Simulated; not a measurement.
**Cd3Pd (Pm-3m): projected density of states in Python**

Aim: a projected density of states, for Cd3Pd (Pm-3m), run from a script.

All numbers are computed with an electronic-structure code, driven from Python. Level of theory: DFT PBEsol, plane waves, PAW.

## 1. The system

The structure is cubic, space group Pm-3m (No. 221). The conventional cell has a = 4.208 Å, b = 4.208 Å, c = 4.208 Å, α = 90.00°, β = 90.00°, γ = 90.00°. Cd (site symmetry 4/mmm) is surrounded by 8 Cd at 2.98 Å and 4 Pd at 2.98 Å. Pd (site symmetry m-3m) has 12 Cd at 2.98 Å as nearest neighbours.

No structure file is read: the coordinates are typed or built in the script.

## 2. The code

The input, pdos_cd3pd.py:

```python
"""Which atoms and shells make the states of Cd3Pd."""

import warnings

import dft as az
import matplotlib.pyplot as plt
import numpy as np


def main() -> None:
    warnings.simplefilter("ignore", az.DeckWarning)

    xtal = (
        az.Lattice.cubic(4.208479)
        .space_group(221)
        .atom("Cd", [0.0, 0.5, 0.5])
        .atom("Pd", [0.0, 0.0, 0.0])
    )

    model = (
        xtal.calculation()
        .functional("pbesol")
        .eigensolver("davidson")
        .occupations("Fermi-Dirac", width=0.01)  # fractional filling near the Fermi level
        .basis(320, density_ratio=4)  # plane waves up to this kinetic energy
        .scf(tolerance=1e-05, algorithm="direct_min")
        .kpoints(7, 7, 7)
        .scf(extra_bands=14)
        .density_of_states(projected=True, method="smearing", broadening_width=0.15, energy_step=0.1)  # states per eV and cell
    )
    history = []
    result = model.session().plan().execute(on_event=lambda event: history.append(event["data"]["dr2_ev"]) if event["event"] == "scf_iter" else None)
    r = result.report
    print("density residual by iteration (eV):", " ".join(f"{value:.1e}" for value in history[:40]))

    dos = result.density_of_states()
    energy = np.asarray(dos.energies_ev) - dos.fermi_ev
    curves = {}
    for site in result.projected_density_of_states().sites:
        for shell in site.shells:
            weight = sum(np.sum(curve.g_bin_mean_per_ev, axis=0) for curve in shell.curves)
            name = f"{site.species} {shell.label}"
            curves[name] = curves.get(name, 0) + weight

    window = (energy > -10) & (energy < 4)
    fig, ax = plt.subplots(figsize=(5.5, 3.5))
    for name, g in curves.items():
        if g[window].max() > 0.05:
            ax.plot(energy[window], g[window], label=name, lw=1)
            print(f"{name:8s} peak {g[window].max():7.3f} states/eV at {energy[window][g[window].argmax()]:6.2f} eV")
    ax.set(xlabel="E - E_F (eV)", ylabel="states/eV")
    ax.legend(fontsize=7)
    fig.tight_layout()
    fig.savefig("pdos.png", dpi=100)


if __name__ == "__main__":
    main()
```

## 3. What the engine is handed

The engine receives this input:

```yaml
crystal:
  lattice:
    bravais: cubic
    a: 4.208479
  space_group: 221
  atoms:
    - { symbol: Cd, position: [0.0, 0.5, 0.5] }
    - { symbol: Pd, position: [0.0, 0.0, 0.0] }
basis:
  ecutwfc: 320.0
  ecutrho_ratio: 4
kpoints:
  mp_grid:
    grid: [7, 7, 7]
hamiltonian:
  xc: pbesol
scf:
  algorithm: direct_min
  n_extra_bands: 14
  convergence:
    dr2_threshold: 1.0e-05
  occupations:
    method: fermi_dirac
    width: 0.01
  eigensolver:
    kind: davidson
output:
  dos:
    de: 0.1
    method:
      smearing:
        sigma: 0.15
    projected: true
```

## 4. Launch

Launch:

```sh
$ python pdos_cd3pd.py
```

Log:

```text
density residual by iteration (eV): 1.2e-01 8.5e-02 2.5e-04 7.1e-07
Cd 5S    peak   1.053 states/eV at  -3.54 eV
Cd 4D    peak  24.303 states/eV at  -8.64 eV
Pd 4D    peak  10.472 states/eV at  -2.84 eV
```

Run time: 8.7 s. Hardware: 1 thread of Arm Neoverse V2, shared host; peak memory 0.52 GiB.

Lines on the test bed's own set-up are left out of the output.

## 5. The run's own record

The report of the run holds:

```tsv
item	value
SCF cycles in all	4
k-points solved	20
plane waves	949
bands	53
valence electrons	78
free energy (eV)	-31459.61308
Fermi level (eV)	16.668
lowest empty less highest filled level on the mesh, by band count (eV)	-4.164
```

## 6. Density of states

From dos.tsv among the run's results, states per cell in windows of 2 eV from the Fermi level (on a coarse mesh the curve is spiky, and it ends where the bands solved end):

```tsv
from	to	states
-10	-8	29.72
-8	-6	1.62
-6	-4	1.83
-4	-2	9.65
-2	0	3.06
0	2	2.52
2	4	2.63
4	6	3.35
6	8	3.64
```

## 7. Summary of results

| quantity | value |
| --- | --- |
| density residual by iteration (eV) (as printed) | 1.2e-01 8.5e-02 2.5e-04 7.1e-07 |

**Reading.** The run has a cutoff under the recommended one, so its numbers aren't properties of the system. Reading the output:
- The cutoff lies under the one recommended for these potentials.
- The mesh is modest for a metal, so energies can be off by several to tens of meV an atom and pressures by half a GPa or more; differences at equal mesh fare better.
- Peaks are the largest values inside the energy window taken; deeper bands lie outside it.
- The structure comes from a database of computed cells and needn't be a stable or known phase.
- Curves are summed over the cell's atoms. Only shells that the potentials hold have channels, so projections don't add up to the total, least of all where a shell is missing (p of most metals); heights and places of peaks move with the mesh.
- The density of states is complete only as far up as bands were computed.
